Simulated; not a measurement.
**CH3Cl3Ge: a short trajectory**

What does CH3Cl3Ge do in its first 10 fs with a Langevin thermostat, with the temperature set to 1000 K?

The runs use an electronic-structure code, Gaussian basis; BLYP/def2-SVP.

### Step 1. The relaxed structure

An earlier PBE0-D4 in a triple-zeta def2 set relaxation fixed the geometry.

SMILES `[CH3][Ge]([Cl])([Cl])[Cl]`, 8 atoms, charge 0, spin multiplicity 1.

Atoms are counted from 1 here; the program's logs count them from 0.

Bond lengths: C1–Ge2 1.926 Å, C1–H6 1.090 Å, C1–H7 1.090 Å, C1–H8 1.090 Å, Ge2–Cl3 2.135 Å, Ge2–Cl4 2.135 Å, Ge2–Cl5 2.135 Å. Angles: Ge2–C1–H6 109.0°, Ge2–C1–H7 108.9°, Ge2–C1–H8 109.0°, H6–C1–H7 110.0°, H6–C1–H8 110.0°, H7–C1–H8 110.0°, C1–Ge2–Cl3 111.4°, C1–Ge2–Cl4 111.3°, C1–Ge2–Cl5 111.3°, Cl3–Ge2–Cl4 107.5°, Cl3–Ge2–Cl5 107.5°, Cl4–Ge2–Cl5 107.5°.

### Step 2. Dynamics

Input file in.yaml:

```yaml
crystal:
  periodic: [false, false, false]
  atoms:
    - {symbol: C, position_ang: [-0.721670, -0.204536, 0.818488]}
    - {symbol: Ge, position_ang: [0.537254, 0.134136, -0.598816]}
    - {symbol: Cl, position_ang: [2.175548, -1.233704, -0.527280]}
    - {symbol: Cl, position_ang: [-0.380802, -0.061273, -2.516948]}
    - {symbol: Cl, position_ang: [1.341063, 2.108260, -0.468186]}
    - {symbol: H, position_ang: [-1.109015, -1.217626, 0.713603]}
    - {symbol: H, position_ang: [-1.536809, 0.515098, 0.746901]}
    - {symbol: H, position_ang: [-0.213469, -0.097354, 1.776437]}
basis:
  gaussian: {orbitals: def2-SVP}
hamiltonian: {xc: {name: BLYP}}
md: {timestep: 0.5 fs, n_steps: 20, ensemble: nvt_langevin, temperature: 1000, initial_velocities: maxwell_boltzmann, friction: 0.01, seed: 303}
```

The run is started by

```bash
$ dft run in.yaml --threads 4 --pin off --events-out ev --progress --plain --max-ram 10444MiB
```

Standard output:

```text
Functional definition: BLYP
  name "BLYP"
  cite "Becke, Phys. Rev. A 38, 3098 (1988) doi:10.1103/PhysRevA.38.3098"
  cite "Lee, Yang & Parr, Phys. Rev. B 37, 785 (1988) doi:10.1103/PhysRevB.37.785"
  parameter beta = 0.0042
  parameter a = 0.04918
  parameter b = 0.132
  parameter c = 0.2533
  parameter d = 0.349
  exchange = b88_x(beta = beta)
  correlation = lyp_c(a = a, b = b, c = c, d = d)
1268 factors; their error is unknown
mean field evaluation 1: about -95148.3623 eV, gradient 6.1e1 eV
mean field evaluation 2: about -95134.9800 eV, gradient 8.8e1 eV
mean field evaluation 4: about -95156.5590 eV, gradient 4.4e0 eV
mean field evaluation 8: about -95156.6064 eV, gradient 2.4e-1 eV
mean field evaluation 16: about -95156.5266 eV, gradient 2.0e-4 eV
mean field -95156.52663151 eV, -3496.9378542976 hartree, gradient 3.4e-5 eV, S^2 0.000000; 0 other end points of the search recorded, 0 dependent functions left out
the calculation of the forces begins
reference -95156.52696400 eV, -3496.9378665165 hartree; 46, 46 occupied and 69, 69 virtual orbitals, 1268 factors
md step     0: t =     0.00 fs  T =   875.0 K  F+E_penalty+E_count = -95156.52663151 eV  E_kin = 0.904820 eV  (27 SCF iters)
these checks for a lower state are left out or cut short: starts, cluster_reference, orbital_swaps, neighbouring_geometries, increment
1268 factors; their error is unknown
mean field -95156.52906238 eV, -3496.9379436305 hartree, gradient 1.5e-5 eV, S^2 0.000000; 0 other end points of the search recorded, 0 dependent functions left out
the calculation of the forces begins
reference -95156.52939500 eV, -3496.9379558542 hartree; 46, 46 occupied and 69, 69 virtual orbitals, 1268 factors
md step     1: t =     0.50 fs  T =   832.8 K  F+E_penalty+E_count = -95156.52906238 eV  E_kin = 0.861227 eV  (28 SCF iters)
these checks for a lower state are left out or cut short: starts, cluster_reference, orbital_swaps, neighbouring_geometries, increment
1268 factors; their error is unknown
mean field evaluation 32: about -95156.5028 eV, gradient 1.6e-5 eV
mean field -95156.50277468 eV, -3496.9369775752 hartree, gradient 1.6e-5 eV, S^2 0.000000; 0 other end points of the search recorded, 0 dependent functions left out
the calculation of the forces begins
reference -95156.50310730 eV, -3496.9369897988 hartree; 46, 46 occupied and 69, 69 virtual orbitals, 1268 factors
md step     2: t =     1.00 fs  T =   788.5 K  F+E_penalty+E_count = -95156.50277468 eV  E_kin = 0.815367 eV  (28 SCF iters)
these checks for a lower state are left out or cut short: starts, cluster_reference, orbital_swaps, neighbouring_geometries, increment
1268 factors; their error is unknown
mean field -95156.45890593 eV, -3496.9353654284 hartree, gradient 1.7e-5 eV, S^2 0.000000; 0 other end points of the search recorded, 0 dependent functions left out
the calculation of the forces begins
reference -95156.45923842 eV, -3496.9353776474 hartree; 46, 46 occupied and 69, 69 virtual orbitals, 1268 factors
md step     3: t =     1.50 fs  T =   769.5 K  F+E_penalty+E_count = -95156.45890593 eV  E_kin = 0.795676 eV  (29 SCF iters)
these checks for a lower state are left out or cut short: starts, cluster_reference, orbital_swaps, neighbouring_geometries, increment
1268 factors; their error is unknown
mean field -95156.40786686 eV, -3496.9334897773 hartree, gradient 1.8e-5 eV, S^2 0.000000; 0 other end points of the search recorded, 0 dependent functions left out
the calculation of the forces begins
reference -95156.40819918 eV, -3496.9335019897 hartree; 46, 46 occupied and 69, 69 virtual orbitals, 1268 factors
md step     4: t =     2.00 fs  T =   688.0 K  F+E_penalty+E_count = -95156.40786686 eV  E_kin = 0.711428 eV  (28 SCF iters)
these checks for a lower state are left out or cut short: starts, cluster_reference, orbital_swaps, neighbouring_geometries, increment
1268 factors; their error is unknown
mean field -95156.35796554 eV, -3496.9316559376 hartree, gradient 1.8e-5 eV, S^2 0.000000; 0 other end points of the search recorded, 0 dependent functions left out
the calculation of the forces begins
reference -95156.35829771 eV, -3496.9316681446 hartree; 46, 46 occupied and 69, 69 virtual orbitals, 1268 factors
md step     5: t =     2.50 fs  T =   670.4 K  F+E_penalty+E_count = -95156.35796554 eV  E_kin = 0.693225 eV  (29 SCF iters)
these checks for a lower state are left out or cut short: starts, cluster_reference, orbital_swaps, neighbouring_geometries, increment
1268 factors; their error is unknown
mean field -95156.31022144 eV, -3496.9299013742 hartree, gradient 1.9e-5 eV, S^2 0.000000; 0 other end points of the search recorded, 0 dependent functions left out
the calculation of the forces begins
reference -95156.31055354 eV, -3496.9299135785 hartree; 46, 46 occupied and 69, 69 virtual orbitals, 1268 factors
md step     6: t =     3.00 fs  T =   642.4 K  F+E_penalty+E_count = -95156.31022144 eV  E_kin = 0.664334 eV  (29 SCF iters)
these checks for a lower state are left out or cut short: starts, cluster_reference, orbital_swaps, neighbouring_geometries, increment
1268 factors; their error is unknown
mean field evaluation 64: about -95156.2681 eV, gradient 3.4e-5 eV
mean field -95156.26811780 eV, -3496.9283540940 hartree, gradient 1.9e-5 eV, S^2 0.000000; 0 other end points of the search recorded, 0 dependent functions left out
the calculation of the forces begins
reference -95156.26844999 eV, -3496.9283663019 hartree; 46, 46 occupied and 69, 69 virtual orbitals, 1268 factors
md step     7: t =     3.50 fs  T =   665.8 K  F+E_penalty+E_count = -95156.26811780 eV  E_kin = 0.688439 eV  (29 SCF iters)
these checks for a lower state are left out or cut short: starts, cluster_reference, orbital_swaps, neighbouring_geometries, increment
1268 factors; their error is unknown
mean field -95156.23817473 eV, -3496.9272537065 hartree, gradient 1.9e-5 eV, S^2 0.000000; 0 other end points of the search recorded, 0 dependent functions left out
the calculation of the forces begins
reference -95156.23850721 eV, -3496.9272659248 hartree; 46, 46 occupied and 69, 69 virtual orbitals, 1268 factors
md step     8: t =     4.00 fs  T =   642.0 K  F+E_penalty+E_count = -95156.23817473 eV  E_kin = 0.663902 eV  (28 SCF iters)
these checks for a lower state are left out or cut short: starts, cluster_reference, orbital_swaps, neighbouring_geometries, increment
1268 factors; their error is unknown
mean field -95156.22361945 eV, -3496.9267188097 hartree, gradient 1.9e-5 eV, S^2 0.000000; 0 other end points of the search recorded, 0 dependent functions left out
the calculation of the forces begins
reference -95156.22395235 eV, -3496.9267310438 hartree; 46, 46 occupied and 69, 69 virtual orbitals, 1268 factors
md step     9: t =     4.50 fs  T =   609.3 K  F+E_penalty+E_count = -95156.22361945 eV  E_kin = 0.630034 eV  (29 SCF iters)
these checks for a lower state are left out or cut short: starts, cluster_reference, orbital_swaps, neighbouring_geometries, increment
1268 factors; their error is unknown
mean field -95156.21806084 eV, -3496.9265145348 hartree, gradient 1.9e-5 eV, S^2 0.000000; 0 other end points of the search recorded, 0 dependent functions left out
the calculation of the forces begins
reference -95156.21839427 eV, -3496.9265267882 hartree; 46, 46 occupied and 69, 69 virtual orbitals, 1268 factors
md step    10: t =     5.00 fs  T =   614.7 K  F+E_penalty+E_count = -95156.21806084 eV  E_kin = 0.635667 eV  (29 SCF iters)
these checks for a lower state are left out or cut short: starts, cluster_reference, orbital_swaps, neighbouring_geometries, increment
1268 factors; their error is unknown
mean field -95156.21662500 eV, -3496.9264617685 hartree, gradient 1.8e-5 eV, S^2 0.000000; 0 other end points of the search recorded, 0 dependent functions left out
the calculation of the forces begins
reference -95156.21695904 eV, -3496.9264740444 hartree; 46, 46 occupied and 69, 69 virtual orbitals, 1268 factors
md step    11: t =     5.50 fs  T =   621.8 K  F+E_penalty+E_count = -95156.21662500 eV  E_kin = 0.642998 eV  (29 SCF iters)
these checks for a lower state are left out or cut short: starts, cluster_reference, orbital_swaps, neighbouring_geometries, increment
1268 factors; their error is unknown
mean field evaluation 96: about -95156.2907 eV, gradient 1.1e0 eV
mean field -95156.21546919 eV, -3496.9264192932 hartree, gradient 1.7e-5 eV, S^2 0.000000; 0 other end points of the search recorded, 0 dependent functions left out
the calculation of the forces begins
reference -95156.21580397 eV, -3496.9264315961 hartree; 46, 46 occupied and 69, 69 virtual orbitals, 1268 factors
md step    12: t =     6.00 fs  T =   626.7 K  F+E_penalty+E_count = -95156.21546919 eV  E_kin = 0.648103 eV  (29 SCF iters)
these checks for a lower state are left out or cut short: starts, cluster_reference, orbital_swaps, neighbouring_geometries, increment
1268 factors; their error is unknown
mean field -95156.20678900 eV, -3496.9261003023 hartree, gradient 1.6e-5 eV, S^2 0.000000; 0 other end points of the search recorded, 0 dependent functions left out
the calculation of the forces begins
reference -95156.20712458 eV, -3496.9261126347 hartree; 46, 46 occupied and 69, 69 virtual orbitals, 1268 factors
md step    13: t =     6.50 fs  T =   619.6 K  F+E_penalty+E_count = -95156.20678900 eV  E_kin = 0.640668 eV  (29 SCF iters)
these checks for a lower state are left out or cut short: starts, cluster_reference, orbital_swaps, neighbouring_geometries, increment
1268 factors; their error is unknown
mean field -95156.18485920 eV, -3496.9252943968 hartree, gradient 1.5e-5 eV, S^2 0.000000; 0 other end points of the search recorded, 0 dependent functions left out
the calculation of the forces begins
reference -95156.18519551 eV, -3496.9253067561 hartree; 46, 46 occupied and 69, 69 virtual orbitals, 1268 factors
md step    14: t =     7.00 fs  T =   569.4 K  F+E_penalty+E_count = -95156.18485920 eV  E_kin = 0.588822 eV  (29 SCF iters)
these checks for a lower state are left out or cut short: starts, cluster_reference, orbital_swaps, neighbouring_geometries, increment
1268 factors; their error is unknown
mean field -95156.15475764 eV, -3496.9241881850 hartree, gradient 1.4e-5 eV, S^2 0.000000; 0 other end points of the search recorded, 0 dependent functions left out
the calculation of the forces begins
reference -95156.15509456 eV, -3496.9242005667 hartree; 46, 46 occupied and 69, 69 virtual orbitals, 1268 factors
md step    15: t =     7.50 fs  T =   505.0 K  F+E_penalty+E_count = -95156.15475764 eV  E_kin = 0.522237 eV  (31 SCF iters)
these checks for a lower state are left out or cut short: starts, cluster_reference, orbital_swaps, neighbouring_geometries, increment
1268 factors; their error is unknown
mean field evaluation 128: about -95156.1294 eV, gradient 3.5e-4 eV
mean field -95156.12937337 eV, -3496.9232553301 hartree, gradient 1.3e-5 eV, S^2 0.000000; 0 other end points of the search recorded, 0 dependent functions left out
the calculation of the forces begins
reference -95156.12971083 eV, -3496.9232677317 hartree; 46, 46 occupied and 69, 69 virtual orbitals, 1268 factors
md step    16: t =     8.00 fs  T =   438.2 K  F+E_penalty+E_count = -95156.12937337 eV  E_kin = 0.453109 eV  (30 SCF iters)
these checks for a lower state are left out or cut short: starts, cluster_reference, orbital_swaps, neighbouring_geometries, increment
1268 factors; their error is unknown
mean field -95156.11857172 eV, -3496.9228583768 hartree, gradient 1.3e-5 eV, S^2 0.000000; 0 other end points of the search recorded, 0 dependent functions left out
the calculation of the forces begins
reference -95156.11890968 eV, -3496.9228707967 hartree; 46, 46 occupied and 69, 69 virtual orbitals, 1268 factors
md step    17: t =     8.50 fs  T =   426.7 K  F+E_penalty+E_count = -95156.11857172 eV  E_kin = 0.441281 eV  (30 SCF iters)
these checks for a lower state are left out or cut short: starts, cluster_reference, orbital_swaps, neighbouring_geometries, increment
1268 factors; their error is unknown
mean field -95156.12417774 eV, -3496.9230643944 hartree, gradient 1.3e-5 eV, S^2 0.000000; 0 other end points of the search recorded, 0 dependent functions left out
the calculation of the forces begins
reference -95156.12451615 eV, -3496.9230768309 hartree; 46, 46 occupied and 69, 69 virtual orbitals, 1268 factors
1268 factors; their error is unknown
mean field evaluation 160: about -95156.1242 eV, gradient 7.4e-4 eV
mean field -95156.12417774 eV, -3496.9230643944 hartree, gradient 1.3e-5 eV, S^2 0.000000; 1 other end points of the search recorded, 0 dependent functions left out
the calculation of the forces begins
reference -95156.12451615 eV, -3496.9230768309 hartree; 46, 46 occupied and 69, 69 virtual orbitals, 1268 factors
md step    18: t =     9.00 fs  T =   436.9 K  F+E_penalty+E_count = -95156.12417774 eV  E_kin = 0.451764 eV  (28 SCF iters)
these checks for a lower state are left out or cut short: starts, cluster_reference, orbital_swaps, neighbouring_geometries, increment
1268 factors; their error is unknown
mean field -95156.14170478 eV, -3496.9237085011 hartree, gradient 1.3e-5 eV, S^2 0.000000; 0 other end points of the search recorded, 0 dependent functions left out
the calculation of the forces begins
reference -95156.14204363 eV, -3496.9237209539 hartree; 46, 46 occupied and 69, 69 virtual orbitals, 1268 factors
md step    19: t =     9.50 fs  T =   488.8 K  F+E_penalty+E_count = -95156.14170478 eV  E_kin = 0.505408 eV  (29 SCF iters)
these checks for a lower state are left out or cut short: starts, cluster_reference, orbital_swaps, neighbouring_geometries, increment
1268 factors; their error is unknown
mean field -95156.17094630 eV, -3496.9247831071 hartree, gradient 1.4e-5 eV, S^2 0.000000; 0 other end points of the search recorded, 0 dependent functions left out
the calculation of the forces begins
reference -95156.17128558 eV, -3496.9247955754 hartree; 46, 46 occupied and 69, 69 virtual orbitals, 1268 factors
1268 factors; their error is unknown
mean field evaluation 192: about -95156.1709 eV, gradient 2.7e-3 eV
mean field -95156.17094630 eV, -3496.9247831071 hartree, gradient 1.4e-5 eV, S^2 0.000000; 1 other end points of the search recorded, 0 dependent functions left out
the calculation of the forces begins
reference -95156.17128558 eV, -3496.9247955754 hartree; 46, 46 occupied and 69, 69 virtual orbitals, 1268 factors
md step    20: t =    10.00 fs  T =   524.4 K  F+E_penalty+E_count = -95156.17094630 eV  E_kin = 0.542256 eV  (28 SCF iters)
Total energy: -95156.17128558 eV, -3496.9247955754 hartree
Atom 0 at    -0.686418    -0.240863     0.771620 Å, force    -1.449163    -0.025151     0.243981 eV/Å
Atom 1 at     0.526752     0.130638    -0.584037 Å, force     1.617286    -0.889093    -2.102621 eV/Å
Atom 2 at     2.238633    -1.266979    -0.475293 Å, force    -0.094091     0.172760    -0.069636 eV/Å
Atom 3 at    -0.389043    -0.082853    -2.588785 Å, force     0.127734     0.097257     0.262673 eV/Å
Atom 4 at     1.347047     2.152289    -0.436613 Å, force    -0.154538    -0.024841     0.099792 eV/Å
Atom 5 at    -1.199237    -1.190676     1.006866 Å, force     0.042650    -0.076959    -0.767592 eV/Å
Atom 6 at    -1.342150     0.606281     0.565732 Å, force    -1.042569     0.163414     0.419478 eV/Å
Atom 7 at    -0.124845     0.011691     1.624873 Å, force     0.952691     0.582612     1.913926 eV/Å
Dipole moment:    -0.405037    -0.018982     0.479255 e Å
```

Run time: 28 s. Hardware: 4 threads of Arm Neoverse V1, shared host.

### Step 3. Frames and traces

Step by step, with energies from the first frame:

```csv
time (fs),T (K),potential (meV),C1–H8 (Å)
0.0,875,0.0,1.090
0.5,833,-2.4,1.112
1.0,788,23.9,1.133
1.5,769,67.7,1.151
2.0,688,118.8,1.165
2.5,670,168.7,1.176
3.0,642,216.4,1.183
3.5,666,258.5,1.187
4.0,642,288.5,1.185
4.5,609,303.0,1.178
5.0,615,308.6,1.167
5.5,622,310.0,1.151
6.0,627,311.2,1.132
6.5,620,319.8,1.111
7.0,569,341.8,1.089
7.5,505,371.9,1.072
8.0,438,397.3,1.059
8.5,427,408.1,1.050
9.0,437,402.5,1.046
9.5,489,384.9,1.047
10.0,524,355.7,1.052
```

Positions (Å) and forces (eV/Å) at 10.0 fs:

```xyz
8

C    -0.686   -0.241    0.772   -1.449   -0.025    0.244
Ge    0.527    0.131   -0.584    1.617   -0.889   -2.103
Cl    2.239   -1.267   -0.475   -0.094    0.173   -0.070
Cl   -0.389   -0.083   -2.589    0.128    0.097    0.263
Cl    1.347    2.152   -0.437   -0.155   -0.025    0.100
H    -1.199   -1.191    1.007    0.043   -0.077   -0.768
H    -1.342    0.606    0.566   -1.043    0.163    0.419
H    -0.125    0.012    1.625    0.953    0.583    1.914
```

### Step 4. Outcome

```
                         quantity                          value
                           length             20 steps of 0.5 fs
temperature, first and last frame                     875, 524 K
         temperature, second half  mean 534 K, from 427 to 627 K
           swing of the potential                        410 meV
                   range of C1–H8               1.046 to 1.187 Å
```

What this shows: From 875 K at the start the temperature swings between 427 and 875 K: with 8 atoms it has no steady value yet; starting near a minimum, about half of the kinetic energy flows into the potential. The first value differs from the one set because the log counts other degrees of freedom than the draw of velocities did. C1–H8 swings most, by 0.14 Å; no bond breaks. A run of 10 fs gives no averages.
